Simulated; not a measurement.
# CH₅InSn: reading failed and doubtful runs

4 inputs were typed for CH₅InSn. Each is run as it stands; the log then has to tell whether the result can be used.

The runs use an electronic-structure code, Gaussian basis; the settings change from run to run.

## 1. The molecule

The geometry comes from an earlier relaxation with PBE0-D4 in a triple-zeta def2 set; it is a stationary point, not always the lowest conformer. In, Sn take a core potential in def2 sets; no spin-orbit term is included.

SMILES `[CH2]1[InH][SnH2]1`, 8 atoms, charge 0, spin multiplicity 1.

Atoms are counted from 1 here; the program's logs count them from 0.

Bond lengths: C1–In2 2.151 Å, C1–Sn3 2.234 Å, C1–H4 1.091 Å, C1–H5 1.090 Å, In2–Sn3 2.732 Å, In2–H6 1.702 Å, Sn3–H7 1.716 Å, Sn3–H8 1.716 Å. Angles: In2–C1–Sn3 77.1°, In2–C1–H4 115.8°, In2–C1–H5 115.7°, Sn3–C1–H4 117.4°, Sn3–C1–H5 117.3°, H4–C1–H5 110.2°, C1–In2–Sn3 52.8°, C1–In2–H6 155.0°, Sn3–In2–H6 152.1°, C1–Sn3–In2 50.1°, C1–Sn3–H7 109.4°, C1–Sn3–H8 109.4°, In2–Sn3–H7 126.0°, In2–Sn3–H8 125.9°, H7–Sn3–H8 107.6°.

Geometry (Å):

```mol
CH5InSn
  3D, bonds by distance, orders not assigned

  8  8  0  0  0  0  0  0  0  0999 V2000
   -0.7052    0.2434   -0.7039 C   0  0
    0.1138    1.5078    0.8317 In  0  0
    0.7369   -1.1065    0.3393 Sn  0  0
   -1.7668    0.0114   -0.6123 H   0  0
   -0.4697    0.5316   -1.7290 H   0  0
    0.2878    2.9569    1.7077 H   0  0
    1.9045   -1.6714   -0.7835 H   0  0
   -0.1013   -2.4732    0.9500 H   0  0
  1  2  8  0
  2  3  8  0
  1  4  8  0
  1  5  8  0
  2  6  8  0
  3  7  8  0
  3  8  8  0
  1  3  8  0
M  END
```

## 2. Attempt 1

in.yaml reads:

```yaml
crystal:
  periodic: [false, false, false]
  atoms:
    - {symbol: C, position_ang: [-0.705165, 0.243441, -0.703915]}
    - {symbol: In, position_ang: [0.113765, 1.507838, 0.831710]}
    - {symbol: Sn, position_ang: [0.736933, -1.106500, 0.339343]}
    - {symbol: H, position_ang: [-1.766759, 0.011440, -0.612327]}
    - {symbol: H, position_ang: [-0.469710, 0.531575, -1.728959]}
    - {symbol: H, position_ang: [0.287803, 2.956850, 1.707683]}
    - {symbol: H, position_ang: [1.904453, -1.671441, -0.783492]}
    - {symbol: H, position_ang: [-0.101320, -2.473213, 0.949967]}
basis:
  gaussian: {orbitals: def2-SVPD, fitting: {mean_field: cc-pVTZ-jkfit}}
magnetization: {spin_polarized: true, initial_magnetization: 0}
hamiltonian: {xc: {name: BLYP}, dispersion: d4}
scf: {lower_state_search: off}
```

On the command line:

```sh
> dft run in.yaml --threads 2 --pin off --events-out ev --progress --plain --max-ram 4352MiB
```

What it wrote:

```text
Functional definition: BLYP
  name "BLYP"
  cite "Becke, Phys. Rev. A 38, 3098 (1988) doi:10.1103/PhysRevA.38.3098"
  cite "Lee, Yang & Parr, Phys. Rev. B 37, 785 (1988) doi:10.1103/PhysRevB.37.785"
  parameter beta = 0.0042
  parameter a = 0.04918
  parameter b = 0.132
  parameter c = 0.2533
  parameter d = 0.349
  exchange = b88_x(beta = beta)
  correlation = lyp_c(a = a, b = b, c = c, d = d)
these checks for a lower state are left out or cut short: stability, starts, cluster_reference, orbital_swaps, neighbouring_geometries, increment
Error: <dir> the basis set cc-pVTZ-JKFIT has no functions for In
```

Run time: 0.1 s. Hardware: 2 threads of Arm Neoverse V1, shared host.

What is wrong: Refused before any calculation. The fitting set named has no entry for an element of this molecule. Cure: leave the fitting key out, or name a set that covers all elements and suits the basis.

## 3. Attempt 2

in.yaml reads:

```yaml
crystal:
  periodic: [false, false, false]
  atoms:
    - {symbol: C, position_ang: [-1.123489, 0.421398, -0.997058]}
    - {symbol: In, position_ang: [0.170728, 1.556073, 0.873899]}
    - {symbol: Sn, position_ang: [0.760316, -1.100813, 0.228996]}
    - {symbol: H, position_ang: [-1.896484, 0.217123, -0.775651]}
    - {symbol: H, position_ang: [-0.507907, 0.699865, -1.848087]}
    - {symbol: H, position_ang: [0.321280, 2.888484, 1.748406]}
    - {symbol: H, position_ang: [1.937524, -1.789871, -0.834424]}
    - {symbol: H, position_ang: [0.010210, -2.552745, 1.007030]}
basis:
  gaussian: {orbitals: x2c-TZVPPall, fitting: {mean_field: def2-universal-jkfit}, final_grid: {core_spheres: 5, valence_spheres: 4, degree: 11}}
magnetization: {spin_polarized: true, initial_magnetization: 2}
hamiltonian: {xc: {name: B3LYP5}}
scf: {lower_state_search: full}
smearing: {width: 0.1}
output: {forces: true}
```

Launched as before.

What it wrote:

```text
Error: YAML parse error: error: line 17 column 1: unknown field `smearing`, expected one of crystal, accuracy, basis, kpoints, hamiltonian, magnetization, projection, total_charge, correlation, batch, efield, external_charges, scf, relax, neb, saddle, md, ramp, phonons, dielectric, real_time, elastic, magnetic_configurations, gw, evaluate, workflow, output, checkpoint, execution
  --> <input>:17:1
   |
15 | hamiltonian: {xc: {name: B3LYP5}}
16 | scf: {lower_state_search: full}
17 | smearing: {width: 0.1}
   | ^ unknown field `smearing`, expected one of crystal, accuracy, basis, kpoints, hamiltonian, magnetization, projection, total_charge, correlation, batch, efield, external_charges, scf, relax, neb, saddle, md, ramp, phonons, dielectric, real_time, elastic, magnetic_configurations, gw, evaluate, workflow, output, checkpoint, execution
18 | output: {forces: true}
   |
```

It took 0.05 s on 2 threads of Arm Neoverse V1, shared host.

**Diagnosis.** The program refused the input. The input holds a key that doesn't belong there. It also asks for charge 0 and multiplicity 3, another species or state than the molecule above. Its coordinates are also moved off the relaxed structure. Fix: remove the key, or spell it as the input reference has it, and set charge and spin to those of the species named.

## 4. Attempt 3

in.yaml reads:

```yaml
crystal:
  periodic: [false, false, false]
  atoms:
    - {symbol: C, position_ang: [-0.705165, 0.243441, -0.703915]}
    - {symbol: In, position_ang: [0.113765, 1.507838, 0.831710]}
    - {symbol: Sn, position_ang: [0.736933, -1.106500, 0.339343]}
    - {symbol: H, position_ang: [-1.766759, 0.011440, -0.612327]}
    - {symbol: H, position_ang: [-0.469710, 0.531575, -1.728959]}
    - {symbol: H, position_ang: [0.287803, 2.956850, 1.707683]}
    - {symbol: H, position_ang: [1.904453, -1.671441, -0.783492]}
    - {symbol: H, position_ang: [-0.101320, -2.473213, 0.949967]}
basis:
  gaussian: {orbitals: STO-3G}
hamiltonian: {xc: {name: HF}}
correlation: {method: mp2, frozen_orbitals: {C: 9}}
accuracy: high
output: {forces: true}
```

Launched as before.

What it wrote:

```text
Functional definition: HF
  name "HF"
  cite "Fock, Z. Phys. 61, 126 (1930) doi:10.1007/BF01340294"
  parent pbe
  exchange = exact_x
  correlation = 0
Error: "frozen_orbitals" has no count for In
```

It took 0.05 s on 2 threads of Arm Neoverse V1, shared host.

**Diagnosis.** The program refused the input. Frozen orbitals are typed for one element alone, and the program wants a count for each. Cure: leave frozen_orbitals out, or give every element a count that its core really has.

## 5. Attempt 4

in.yaml reads:

```yaml
crystal:
  periodic: [false, false, false]
  atoms:
    - {symbol: C, position_ang: [-0.734645, 0.259531, -0.744650]}
    - {symbol: In, position_ang: [0.042427, 1.459059, 0.900178]}
    - {symbol: Sn, position_ang: [1.009368, -1.327516, 0.322463]}
    - {symbol: H, position_ang: [-1.735151, -0.008146, -0.567259]}
    - {symbol: H, position_ang: [-0.309121, 0.421786, -1.663320]}
    - {symbol: H, position_ang: [0.310573, 2.821971, 1.773980]}
    - {symbol: H, position_ang: [1.762797, -1.738972, -0.825069]}
    - {symbol: H, position_ang: [-0.086591, -2.430205, 1.009840]}
basis:
  gaussian: {orbitals: def2-SVP}
magnetization: {spin_polarized: true, initial_magnetization: 1}
hamiltonian: {xc: {name: B3LYP5}}
scf: {lower_state_search: off}
output: {forces: true}
```

Same command.

What it wrote:

```text
Error: a molecule whose nuclei and cores have a total charge of 54 cannot have a net charge of 0 together with 1 unpaired electrons
```

Wall time 0.05 s (2 threads of Arm Neoverse V1, shared host).

**Diagnosis.** Refused before any calculation. The number of unpaired electrons doesn't fit the electron count. Its coordinates are also moved off the relaxed structure. To mend it, make charge and initial_magnetization agree: an even electron count takes an even number of unpaired electrons.

## 6. How the tries ended

| attempt | level | ended | cause | time |
| --- | --- | --- | --- | --- |
| 1 | BLYP/def2-SVPD | refused | the fitting set named has no entry for an element of this molecule | 0.1 s |
| 2 | B3LYP5/x2c-TZVPPall | refused | the input holds a key that doesn't belong there | 0.05 s |
| 3 | MP2/STO-3G | refused | frozen orbitals are typed for one element alone, and the program wants a count for each | 0.05 s |
| 4 | B3LYP5/def2-SVP | refused | the number of unpaired electrons doesn't fit the electron count | 0.05 s |

**Reading.** 4 refused. A refusal costs next to no computing time.
